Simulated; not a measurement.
# HoTeI: one candidate of a structure search

Where does this trial cell of HoTeI go when cell and atoms are let free?

Program: an electronic-structure code. Level of theory: DFT PBE, scalar-relativistic, plane waves, PAW; 4f electrons in the core of a trivalent norm-conserving potential. These are calculated values, not measurements.

**1. The system as given**

Symmetry: P-6m2, No. 187, hexagonal system. Conventional cell: a = 4.777 Å, b = 4.777 Å, c = 5.262 Å, α = 90.00°, β = 90.00°, γ = 120.00°. Ho (site symmetry -6m2) is surrounded by 6 I at 3.81 Å and 6 Te at 3.81 Å. Te (site symmetry -6m2) is surrounded by 3 I at 2.76 Å and 6 Ho at 3.81 Å. Around I (site symmetry -6m2) lie 3 Te at 2.76 Å and 6 Ho at 3.81 Å.

Coordinates:

```xyz
3
Lattice="4.7766 0.0000 0.0000 -2.3883 4.1366 0.0000 0.0000 0.0000 5.2623" Properties=species:S:1:pos:R:3 pbc="T T T"
Ho    2.3883    1.3789    0.0000
Te    0.0000    0.0000    2.6312
I     0.0000    2.7578    2.6312
```

A structure generator made this guess: species swapped into a database cell of SrPPt (P-6m2, No. 187), with Ho on the Sr sites, I on the P sites and Te on the Pt sites. The dimensions are guesses.

**2. The guess as it stands, on a coarse mesh**

The input, input.yaml:

```yaml
crystal:
  lattice:
    - [4.77658697, 0.0, 0.0]
    - [-2.38829349, 4.13664566, 0.0]
    - [0.0, 0.0, 5.26233018]
  atoms:
    - { symbol: Ho, position: [0.66666667, 0.33333333, 0.0] }
    - { symbol: Te, position: [0.0, 0.0, 0.5] }
    - { symbol: I, position: [0.33333333, 0.66666667, 0.5] }
basis:
  ecutwfc: 690
kpoints:
  mp_grid: { grid: [6, 6, 4] }
hamiltonian:
  xc: pbe
  pseudopotentials:
    kind: paw
    paw: { Ho: "pseudopotentials/pbe/nc/lanthanide_3plus/Ho.nc.paw" }
scf:
  occupations: { method: gaussian, width: 0.1 }
  lower_state_search: "off"
output:
  forces: true
  stress: true
  eigenvalues: true
```

Started as:

```bash
$ dft run input.yaml --threads 1 --pin off --max-ram 2560MiB --backend cpu --events-out ev --progress --plain --runs-dir out
```

The log of the run, cut to the lines that bear on the results:

```text
[...]
SCF converged after 10 iterations
Free energy (F): -15691.668563 eV
[...]
E sigma→0 (E₀):  -15691.656279 eV
Entropy (-TS):   -0.024567 eV (-8.189 meV/atom)
Fermi energy:    9.832545 eV
[...]
--- Forces (eV/Å), atoms counted from 1 ---
  atom   1  Ho     0.00000000     0.00000000     0.00000000
  atom   2  Te    -0.00000000    -0.00000000     0.00000000
  atom   3  I     -0.00000000     0.00000000     0.00000000
[...]
--- Stress (GPa, compression-positive) ---
       14.446041       0.000000       0.000000
        0.000000      14.446041      -0.000000
        0.000000      -0.000000      -7.111893
  P = ⅓ Tr σ = 7.2601 GPa (72.601 kbar)
--- Band table (eV; the first three rows and the last of 21) ---
  k-point 0: bands = ["-41.7599", "-37.2067", "-37.2067", "-37.1095", "-37.1095", "-37.0808", "-27.8962", "-27.8962", "-27.7707", "-27.7707", "-27.7383", "-16.4152", "-16.4152", "-16.4054", "-6.2249", "-0.0039", "3.6189", "3.6189", "4.2507", "7.5794", "8.2050", "8.2050", "9.1368", [...]
[...]
```

Run time: 9.2 s. Hardware: 1 thread of Intel Xeon at 2.70GHz, shared host; peak memory 0.45 GiB.

From the probe: pressure 7.3 GPa, largest force 0.00 eV/Å, gap on this mesh none (metal). A guess like this is first relaxed loosely on the coarse mesh.

**3. A loose first relaxation**

Edit input.yaml of step 2 so:

```diff
@@ -25 +25,6 @@
   eigenvalues: true
+relax:
+  adjacent_minimum: "off"
+  f_tol: 0.04
+  max_steps: 70
+  cell: { stress_tol: 0.4 }
```

Started as:

```bash
$ dft run input.yaml --threads 1 --pin off --max-ram 2560MiB --backend cpu --events-out ev --progress --plain --runs-dir out
```

The log of the run:

```text
Warning: RAYON_NUM_THREADS=1 ignored (pool sized by the plan → 1); use --threads N
Ho: read from a norm-conserving record beside PAW files; such a site has no one-centre terms, and under a hybrid no exact exchange with its core (scaled_semilocal), whatever hamiltonian.pseudopotentials.frozen_core_exchange says
Engine: dft, x86_64-unknown-linux-gnu
Pseudopotentials: kind: paw
Pseudopotential: Ho, nc, valence charge 11, recommended cutoff 680.284656 eV (normal), <dir>
Pseudopotential: Te, paw, valence charge 16, recommended cutoff 420 eV (normal), Te.paw
Pseudopotential: I, paw, valence charge 17, recommended cutoff 420 eV (normal), I.paw
Functional definition: PBE
  parameter kappa = 0.804
  parameter beta = 0.06672455060314922
  exchange = pbe_x(kappa = kappa, mu = beta*pi^2/3)
  correlation = pbe_c(beta = beta)
Crystal: 3 atoms, lattice volume = 103.979 Å³
Basis set: ecut = 690 eV, 4277 PW (Γ), exchange–correlation on 90×90×96 points (8 copies of the dense FFT grid, shifted against one another)
Bands: 27, of which v1, the nominal top of the filled ones, is band 22 counted from 1 (21 counted from 0)
Symmetry: 12 space group operations
Space group: P-6m2 (ITA 187), of the structure as read, at distance tolerance 4.7e-5 Å
k-points: 21 of 144 (time reversal used)
Non-local potential: Ho, projectors of the file, l = 0: 2, l = 1: 2, l = 2: 2, l = 3: 1
Non-local potential: Te, projectors of the file, l = 0: 2, l = 1: 2, l = 2: 2, l = 3: 2
Non-local potential: I, projectors of the file, l = 0: 2, l = 1: 2, l = 2: 2, l = 3: 2
PAW form: soft (Blöchl's): semilocal exchange-correlation on the pseudo side does not see the compensation charge
PAW one-centre angular grid: Te, 590 points (default); XC on 64 Gauss nodes
PAW one-centre angular grid: I, 590 points (default); XC on 64 Gauss nodes
Initial density: superposition of atomic densities (chi_scale 0.1, normalization cell, long waves kept (reshape's long-wave potential 0.00 eV rms))
Initial wavefunctions: pseudopotential atomic-orbital guess
Functional: x = pbe(κ = 0.804, μ = 0.2195149727645171), c = pbe(β = 0.06672455060314922)
SCF iter   1: F=—  HF=-15694.694305 eV  |F-HF|=—  |Δ(HF+E_count)|=         —  Δρ=6.21e-2  dr2=1.63e1  ethr=3.10e-3  ⟨swp⟩=6.5  Hψ=2743  notcnv=0
preconditioner: auto → Kerker (q_TF=auto, 2.364 Å⁻¹)  [metal: Δε(μ)=0.035 eV  Ē_g=5.991 eV  σ=0.100 eV  W_gap=0.19  n_scr=20 (ndim 8)  ℏωp=14.6 eV  f_vac=0.000  D(μ)=4.72/eV (n_scr^D=40)]
SCF iter   2: F=—  HF=-15692.171514 eV  |F-HF|=—  |Δ(HF+E_count)|=    2.52e0  Δρ=2.17e-2  dr2=1.80e0  ethr=3.10e-3  ⟨swp⟩=3.9  Hψ=1392  notcnv=0  defer=4
SCF iter   3: F=—  HF=-15691.718800 eV  |F-HF|=—  |Δ(HF+E_count)|=   4.53e-1  Δρ=7.61e-3  dr2=2.34e-1  ethr=3.10e-3  ⟨swp⟩=3.4  Hψ=924  notcnv=0  defer=5
SCF iter   4: F=—  HF=-15691.669927 eV  |F-HF|=—  |Δ(HF+E_count)|=   4.89e-2  Δρ=2.48e-3  dr2=1.33e-2  ethr=5.32e-4  ⟨swp⟩=2.8  Hψ=955  notcnv=0  defer=6
SCF iter   5: F=—  HF=-15691.668890 eV  |F-HF|=—  |Δ(HF+E_count)|=   1.04e-3  Δρ=9.43e-4  dr2=2.33e-3  ethr=3.03e-5  ⟨swp⟩=2.1  Hψ=856  notcnv=0  defer=5
SCF iter   6: F=—  HF=-15691.668507 eV  |F-HF|=—  |Δ(HF+E_count)|=   3.82e-4  Δρ=3.12e-4  dr2=2.52e-4  ethr=5.29e-6  ⟨swp⟩=2.1  Hψ=862  notcnv=0  defer=5
SCF iter   7: F=—  HF=-15691.668511 eV  |F-HF|=—  |Δ(HF+E_count)|=   3.54e-6  Δρ=9.37e-5  dr2=1.55e-5  ethr=5.73e-7  ⟨swp⟩=2.0  Hψ=787  notcnv=0  defer=5
SCF iter   8: F=—  HF=-15691.668562 eV  |F-HF|=—  |Δ(HF+E_count)|=   5.17e-5  Δρ=2.66e-5  dr2=1.22e-6  ethr=3.51e-8  ⟨swp⟩=2.0  Hψ=849  notcnv=0  defer=5
SCF iter   9: F=—  HF=-15691.668563 eV  |F-HF|=—  |Δ(HF+E_count)|=   4.98e-7  Δρ=7.98e-6  dr2=1.17e-7  ethr=2.76e-9  ⟨swp⟩=2.0  Hψ=835  notcnv=0  defer=5
SCF iter  10: F=-15691.668563 eV  HF=-15691.668563 eV  |F-HF|=4.59e-9  |Δ(HF+E_count)|=   9.09e-9  Δρ=2.78e-6  dr2=2.08e-8  ethr=2.27e-10  ⟨swp⟩=9.3  Hψ=3110  notcnv=0
SCF 1 converged in 10 iterations: F = -15691.668563 eV  dr2 = 2.08e-8
relax step   1: F+E_penalty+E_count = -15691.66856292 eV  Δ(F+E_penalty+E_count) = +0.000e0 eV  max|allowed force component| = 2.467e-17 eV/Å  Δτ_max = 0.0000 Å  P = +7.260 GPa  Ω = 103.979 Å³  (10 SCF iters, dr2 threshold 1.00e-7 eV, accepted)
Crystal: 3 atoms, lattice volume = 110.694 Å³
Basis set: ecut = 690 eV, 4569 PW (Γ), exchange–correlation on 90×90×96 points (8 copies of the dense FFT grid, shifted against one another)
Initial density: handed on by an earlier stage of this run
Initial wavefunctions: those handed on with the density
iter 1 solved again at ethr=9.58e-4 eV; its pass at ethr=3.10e-3 eV (dr2=4.21e-1 eV) is discarded
SCF iter   1: F=—  HF=-15692.653208 eV  |F-HF|=—  |Δ(HF+E_count)|=         —  Δρ=8.96e-3  dr2=4.22e-1  ethr=9.58e-4  ⟨swp⟩=1.1  Hψ=3796  notcnv=0
preconditioner: auto → Kerker (q_TF=auto, 2.339 Å⁻¹)  [metal: Δε(μ)=0.005 eV  Ē_g=5.795 eV  σ=0.100 eV  W_gap=0.03  n_scr=20 (ndim 8)  ℏωp=13.2 eV  f_vac=0.000  D(μ)=2.75/eV (n_scr^D=20)]
SCF iter   2: F=—  HF=-15692.586669 eV  |F-HF|=—  |Δ(HF+E_count)|=   6.65e-2  Δρ=4.98e-3  dr2=1.36e-1  ethr=9.58e-4  ⟨swp⟩=2.8  Hψ=788  notcnv=0
SCF iter   3: F=—  HF=-15692.560889 eV  |F-HF|=—  |Δ(HF+E_count)|=   2.58e-2  Δρ=1.44e-3  dr2=4.31e-3  ethr=3.10e-4  ⟨swp⟩=2.9  Hψ=884  notcnv=0  defer=1
SCF iter   4: F=—  HF=-15692.560842 eV  |F-HF|=—  |Δ(HF+E_count)|=   4.73e-5  Δρ=6.08e-4  dr2=1.80e-3  ethr=9.79e-6  ⟨swp⟩=2.3  Hψ=912  notcnv=0  defer=1
SCF iter   5: F=—  HF=-15692.560586 eV  |F-HF|=—  |Δ(HF+E_count)|=   2.55e-4  Δρ=2.04e-4  dr2=2.05e-4  ethr=4.10e-6  ⟨swp⟩=2.0  Hψ=668  notcnv=0  defer=1
SCF iter   6: F=—  HF=-15692.560637 eV  |F-HF|=—  |Δ(HF+E_count)|=   5.03e-5  Δρ=8.73e-5  dr2=2.96e-5  ethr=4.67e-7  ⟨swp⟩=2.2  Hψ=791  notcnv=0  defer=1
SCF iter   7: F=—  HF=-15692.560634 eV  |F-HF|=—  |Δ(HF+E_count)|=   2.71e-6  Δρ=1.90e-5  dr2=1.16e-6  ethr=6.74e-8  ⟨swp⟩=2.1  Hψ=778  notcnv=0  defer=1
SCF iter   8: F=-15692.560634 eV  HF=-15692.560634 eV  |F-HF|=5.62e-8  |Δ(HF+E_count)|=   5.79e-8  Δρ=5.77e-6  dr2=1.10e-7  ethr=6.82e-10  ⟨swp⟩=8.8  Hψ=2878  notcnv=0
SCF 2 converged in 8 iterations: F = -15692.560634 eV  dr2 = 1.10e-7
relax step   2: F+E_penalty+E_count = -15692.56063379 eV  Δ(F+E_penalty+E_count) = -8.921e-1 eV  max|allowed force component| = 5.455e-17 eV/Å  Δτ_max = 0.0000 Å  P = +2.347 GPa  Ω = 110.694 Å³  energy of the carried Pulay correction = -7.972e-5 eV  (8 SCF iters, dr2 threshold 3.00e-7 eV, accepted)
Crystal: 3 atoms, lattice volume = 111.575 Å³
Basis set: ecut = 690 eV, 4545 PW (Γ), exchange–correlation on 90×90×96 points (8 copies of the dense FFT grid, shifted against one another)
iter 1 solved again at ethr=4.77e-5 eV; its pass at ethr=3.10e-3 eV (dr2=2.10e-2 eV) is discarded
SCF iter   1: F=—  HF=-15693.189511 eV  |F-HF|=—  |Δ(HF+E_count)|=         —  Δρ=2.57e-3  dr2=2.13e-2  ethr=4.77e-5  ⟨swp⟩=2.1  Hψ=3789  notcnv=0
preconditioner: auto → Kerker (q_TF=auto, 2.336 Å⁻¹)  [metal: Δε(μ)=0.076 eV  Ē_g=5.571 eV  σ=0.100 eV  W_gap=0.38  n_scr=20 (ndim 8)  ℏωp=13.2 eV  f_vac=0.000  D(μ)=3.85/eV (n_scr^D=26)]
SCF iter   2: F=—  HF=-15693.186476 eV  |F-HF|=—  |Δ(HF+E_count)|=   3.03e-3  Δρ=1.63e-3  dr2=9.35e-3  ethr=4.77e-5  ⟨swp⟩=1.2  Hψ=573  notcnv=0
SCF iter   3: F=—  HF=-15693.184618 eV  |F-HF|=—  |Δ(HF+E_count)|=   1.86e-3  Δρ=4.45e-4  dr2=4.64e-4  ethr=2.12e-5  ⟨swp⟩=2.2  Hψ=745  notcnv=0
SCF iter   4: F=—  HF=-15693.184674 eV  |F-HF|=—  |Δ(HF+E_count)|=   5.57e-5  Δρ=2.28e-4  dr2=2.27e-4  ethr=1.06e-6  ⟨swp⟩=2.2  Hψ=829  notcnv=0
SCF iter   5: F=—  HF=-15693.184685 eV  |F-HF|=—  |Δ(HF+E_count)|=   1.14e-5  Δρ=5.22e-5  dr2=6.91e-6  ethr=5.15e-7  ⟨swp⟩=2.1  Hψ=746  notcnv=0
SCF iter   6: F=—  HF=-15693.184687 eV  |F-HF|=—  |Δ(HF+E_count)|=   2.37e-6  Δρ=1.93e-5  dr2=7.54e-7  ethr=1.57e-8  ⟨swp⟩=2.1  Hψ=916  notcnv=0
SCF iter   7: F=-15693.184688 eV  HF=-15693.184688 eV  |F-HF|=4.58e-8  |Δ(HF+E_count)|=   1.83e-7  Δρ=6.61e-6  dr2=1.04e-7  ethr=6.82e-10  ⟨swp⟩=8.2  Hψ=2908  notcnv=0
SCF 3 converged in 7 iterations: F = -15693.184688 eV  dr2 = 1.04e-7
relax step   3: F+E_penalty+E_count = -15693.18468762 eV  Δ(F+E_penalty+E_count) = -6.241e-1 eV  max|allowed force component| = 1.060e-16 eV/Å  Δτ_max = 0.0000 Å  P = -0.071 GPa  Ω = 111.575 Å³  energy of the carried Pulay correction = -9.249e-5 eV  (7 SCF iters, dr2 threshold 3.00e-7 eV, accepted)
[... from here on, the SCF cycles and remarks between the steps are left out ...]
relax step   4: F+E_penalty+E_count = -15693.67189357 eV  Δ(F+E_penalty+E_count) = -4.872e-1 eV  max|allowed force component| = 3.508e-17 eV/Å  Δτ_max = 0.0000 Å  P = -1.033 GPa  Ω = 109.293 Å³  energy of the carried Pulay correction = -6.966e-5 eV  (7 SCF iters, dr2 threshold 3.00e-7 eV, accepted)
relax step   5: F+E_penalty+E_count = -15694.11788175 eV  Δ(F+E_penalty+E_count) = -4.460e-1 eV  max|allowed force component| = 4.297e-17 eV/Å  Δτ_max = 0.0000 Å  P = -1.430 GPa  Ω = 105.622 Å³  energy of the carried Pulay correction = -3.003e-5 eV  (7 SCF iters, dr2 threshold 3.00e-7 eV, accepted)
relax step   6: F+E_penalty+E_count = -15694.50561663 eV  Δ(F+E_penalty+E_count) = -3.877e-1 eV  max|allowed force component| = 5.532e-17 eV/Å  Δτ_max = 0.0000 Å  P = -1.266 GPa  Ω = 101.100 Å³  energy of the carried Pulay correction = +2.156e-5 eV  (7 SCF iters, dr2 threshold 3.00e-7 eV, accepted)
relax step   7: F+E_penalty+E_count = -15694.80212523 eV  Δ(F+E_penalty+E_count) = -2.965e-1 eV  max|allowed force component| = 7.093e-17 eV/Å  Δτ_max = 0.0000 Å  P = -0.582 GPa  Ω = 96.227 Å³  energy of the carried Pulay correction = +8.014e-5 eV  (8 SCF iters, dr2 threshold 3.00e-7 eV, accepted)
relax step   8: F+E_penalty+E_count = -15695.03236855 eV  Δ(F+E_penalty+E_count) = -2.302e-1 eV  max|allowed force component| = 3.547e-17 eV/Å  Δτ_max = 0.0000 Å  P = +0.511 GPa  Ω = 91.520 Å³  energy of the carried Pulay correction = +1.395e-4 eV  (7 SCF iters, dr2 threshold 3.00e-7 eV, accepted)
relax step   9: F+E_penalty+E_count = -15695.09393858 eV  Δ(F+E_penalty+E_count) = -6.157e-2 eV  max|allowed force component| = 1.465e-17 eV/Å  Δτ_max = 0.0000 Å  P = +2.100 GPa  Ω = 88.227 Å³  energy of the carried Pulay correction = +1.819e-4 eV  (6 SCF iters, dr2 threshold 3.00e-7 eV, accepted)
relax step  10: F+E_penalty+E_count = -15695.13347920 eV  Δ(F+E_penalty+E_count) = -3.954e-2 eV  max|allowed force component| = 3.739e-17 eV/Å  Δτ_max = 0.0000 Å  P = -0.293 GPa  Ω = 92.474 Å³  energy of the carried Pulay correction = +1.253e-4 eV  (7 SCF iters, dr2 threshold 3.00e-7 eV, accepted)
relax step  11: F+E_penalty+E_count = -15695.14100240 eV  Δ(F+E_penalty+E_count) = -7.523e-3 eV  max|allowed force component| = 6.228e-17 eV/Å  Δτ_max = 0.0000 Å  P = -0.136 GPa  Ω = 92.142 Å³  energy of the carried Pulay correction = +1.293e-4 eV  (4 SCF iters, dr2 threshold 3.00e-7 eV, accepted)
Basis set: ecut = 690 eV, 3765 PW (Γ), exchange–correlation on 96×96×60 points (8 copies of the dense FFT grid, shifted against one another)
Initial wavefunctions: pseudopotential atomic-orbital guess (no wavefunctions were taken with the density)
iter 1 solved again at ethr=1.45e-7 eV; its pass at ethr=3.10e-3 eV (dr2=6.38e-5 eV) is discarded
SCF iter   1: F=—  HF=-15695.153458 eV  |F-HF|=—  |Δ(HF+E_count)|=         —  Δρ=7.53e-4  dr2=4.06e-5  ethr=1.45e-7  ⟨swp⟩=4.5  Hψ=4550  notcnv=0
preconditioner: auto → Kerker (q_TF=auto, 2.412 Å⁻¹)  [metal: Δε(μ)=0.070 eV  Ē_g=7.278 eV  σ=0.100 eV  W_gap=0.37  n_scr=26 (ndim 8)  ℏωp=15.5 eV  f_vac=0.000  D(μ)=1.35/eV (n_scr^D=6)]
SCF iter   2: F=—  HF=-15695.153980 eV  |F-HF|=—  |Δ(HF+E_count)|=   5.22e-4  Δρ=3.93e-4  dr2=1.12e-5  ethr=9.23e-8  ⟨swp⟩=2.0  Hψ=625  notcnv=0
SCF iter   3: F=—  HF=-15695.154166 eV  |F-HF|=—  |Δ(HF+E_count)|=   1.86e-4  Δρ=8.52e-6  dr2=5.58e-8  ethr=2.54e-8  ⟨swp⟩=2.1  Hψ=1005  notcnv=0
SCF iter   4: F=—  HF=-15695.154207 eV  |F-HF|=—  |Δ(HF+E_count)|=   4.15e-5  Δρ=2.23e-6  dr2=6.58e-9  ethr=1.27e-10  ⟨swp⟩=2.5  Hψ=1044  notcnv=0
SCF iter   5: F=-15695.154207 eV  HF=-15695.154207 eV  |F-HF|=4.53e-10  |Δ(HF+E_count)|=  1.18e-10  Δρ=8.13e-7  dr2=1.23e-9  ethr=4.36e-12  ⟨swp⟩=7.5  Hψ=2751  notcnv=0
SCF 12 converged in 5 iterations: F = -15695.154207 eV  dr2 = 1.23e-9
relax step  12: F+E_penalty+E_count = -15695.15420717 eV  Δ(F+E_penalty+E_count) = -1.320e-2 eV  max|allowed force component| = 6.228e-17 eV/Å  Δτ_max = 0.0000 Å  P = +0.064 GPa  Ω = 92.142 Å³  stress off target by 2.59e-1 GPa  SCF on the basis re-selected at this cell (its energy is not comparable with the rows above)  (5 SCF iters)
basis re-selected at this cell: Δ(F+E_penalty+E_count) = -1.320e-2 eV, ΔP = +0.200 GPa vs the last step (what re-selecting the basis moved, of the pressure what is left beyond the Pulay correction that the steps carried, after the strain that the cell walked since its last selection, with what the two solves' SCF thresholds leave and, on support functions, any second-order correction that the steps lacked; it is no measure of the basis error at this ecutwfc). The dense FFT grid was sized anew with the basis: this SCF ran on 48×48×30 points, the steps before it on 45×45×48, so part of this shift can come from that change (see relax.cell in the input reference). This SCF's stress stands 2.59e-1 GPa from its target on what of the cell is left free (relax.cell.stress_tol is 4.00e-1 GPa) and its largest allowed force component is 6.23e-17 eV/Å (relax.f_tol is 4.00e-2 eV/Å): within both
SCF converged after 5 iterations
Free energy (F): -15695.154207 eV
Harris-Foulkes:  -15695.154207 eV  (|F-HF|=4.53e-10)
Internal energy: -15695.147488 eV  (E = F + TS)
E sigma→0 (E₀):  -15695.150848 eV
Entropy (-TS):   -0.006719 eV (-2.240 meV/atom)
Fermi energy:    11.102925 eV
--- Per-component energies (eV) ---
  E_band       = -693.028244
  E_kinetic    = 662.663526
  E_local      = -3472.520797  (includes V_loc(G=0)·N_el)
  E_nonlocal   = -387.861819
  E_hartree    = 1867.738282
  E_xc         = -554.038943
  E_vxc        = -436.838104  (∫ρ·V_xc dr)
  E_paw        = -9477.140862  (= ΣΔE_a)
  E_vpaw       = -793.947633  (= ΣTr[D̂ρ^β])
  E_aug_tail   = 0.000026  (compensation charges beyond the density's cutoff)
  E_ewald      = -4333.986901
  E_smearing   = -0.006719  (= −TS)
  E_closure    = 0.000000  (closes the sum)
  Σ components = -15695.154207   (vs F -15695.154207, Δ=0.00e0)
--- Forces (eV/Å), atoms counted from 1 ---
  atom   1  Ho     0.00000000     0.00000000     0.00000000
  atom   2  Te    -0.00000000     0.00000000     0.00000000
  atom   3  I      0.00000000    -0.00000000    -0.00000000
  max |Σ_I F_I| component: 4.74e-17 eV/Å
--- Stress (GPa, compression-positive) ---
        0.225140       0.000000      -0.000000
        0.000000       0.225140       0.000000
        0.000000       0.000000      -0.259389
  P = ⅓ Tr σ = 0.0636 GPa (0.636 kbar)
--- Band table (eV; the first three rows and the last of 21) ---
  k-point 0: bands = ["-39.8862", "-35.0054", "-35.0054", "-34.9378", "-34.9378", "-34.9260", "-26.3044", "-26.2776", "-26.2776", "-26.2453", "-26.2453", "-14.6391", "-14.6391", "-14.3063", "-3.6062", "-0.2997", "5.4362", "5.4362", "8.5367", "8.5367", "9.0444", "9.7969", "12.1176", "12.4365", "13.7136", "13.7136", "13.9157"]
  k-point 1: bands = ["-39.8752", "-35.0053", "-35.0053", "-34.9392", "-34.9392", "-34.9198", "-26.2909", "-26.2811", "-26.2811", "-26.2450", "-26.2450", "-14.6168", "-14.6168", "-14.5153", "-3.1553", "0.2045", "5.9625", "5.9625", "6.5891", "8.5596", "8.5596", "9.4305", "10.7902", "12.7295", "12.7295", "13.5020", "13.5020"]
  k-point 2: bands = ["-39.8642", "-35.0052", "-35.0052", "-34.9407", "-34.9407", "-34.9137", "-26.2846", "-26.2846", "-26.2773", "-26.2447", "-26.2447", "-14.7158", "-14.5944", "-14.5944", "-2.5834", "0.9010", "4.5382", "6.6841", "6.6841", "7.3693", "8.5293", "8.5293", "11.3467", "11.3467", "13.8116", "13.9950", "13.9950"]
  k-point 20: bands = ["-39.8642", "-35.0052", "-35.0052", "-34.9407", "-34.9407", "-34.9137", "-26.2846", "-26.2846", "-26.2773", "-26.2447", "-26.2447", "-14.7140", "-14.5962", "-14.5961", "-2.3041", "0.0797", "5.3960", "5.8918", "6.2716", "7.8410", "8.6062", "10.5633", "11.9823", "12.4603", "12.8493", "12.8497", "13.0186"]
--- Relaxed structure (11 steps of the walk, 11 accepted, 1 SCFs on fresh bases) ---
  F+E_penalty+E_count = -15695.15420717 eV   max|allowed force component| = 6.228e-17 eV/Å   (the final SCF, on the basis selected at the relaxed cell)
  cell:  # Å, volume = 92.1422 Å³
    - [5.572064589607133, 3.367501886084307e-9, 3.082812688193656e-17]
    - [-2.786032297719908, 4.825549484443739, -1.54140634571033e-17]
    - [3.3963117073116205e-17, -3.161078636963727e-33, 3.4268548032620796]
  atoms:
    - { symbol: Ho, position: [0.6666666666666665, 0.3333333333333332, 1.5407439555097887e-33] }
    - { symbol: Te, position: [-1.1555579666323415e-33, -1.154891333124463e-33, 0.5] }
    - { symbol: I, position: [0.3333333333333332, 0.6666666666666663, 0.5] }
```

Run time: 2.5 min. Hardware: 1 thread of Intel Xeon at 2.70GHz, shared host; peak memory 0.48 GiB.

Step by step:

```
step  energy from step 1 (eV/cell)  largest force component (eV/Å)  pressure (GPa)  volume (Å³)
   1                        0.0000                          0.0000            7.26       103.98
   2                       -0.8921                          0.0000            2.35       110.69
   3                       -1.5161                          0.0000           -0.07       111.58
   4                       -2.0033                          0.0000           -1.03       109.29
   5                       -2.4493                          0.0000           -1.43       105.62
   6                       -2.8371                          0.0000           -1.27       101.10
   7                       -3.1336                          0.0000           -0.58        96.23
   8                       -3.3638                          0.0000            0.51        91.52
   9                       -3.4254                          0.0000            2.10        88.23
  10                       -3.4649                          0.0000           -0.29        92.47
  11                       -3.4724                          0.0000           -0.14        92.14
  12                       -3.4856                          0.0000            0.06        92.14
```

Step 1 is the start. Step 12 repeats the geometry before it on a plane-wave basis chosen anew for that cell, so its energy need not be comparable with the rows above.

|  | before | after | change |
| --- | --- | --- | --- |
| a (Å) | 4.777 | 5.572 | +16.7 % |
| b (Å) | 4.777 | 5.572 | +16.7 % |
| c (Å) | 5.262 | 3.427 | -34.9 % |
| volume (Å³/atom) | 34.66 | 30.71 | -11.4 % |
| shortest distance (Å) | 2.758 | 3.217 | +16.7 % |
| space group (0.01 Å) | P-6m2 | P-6m2 | same |

The run keeps the 12 symmetry operations of the start, so it could not have lowered the symmetry.

(Continued in part 2 of 2.)
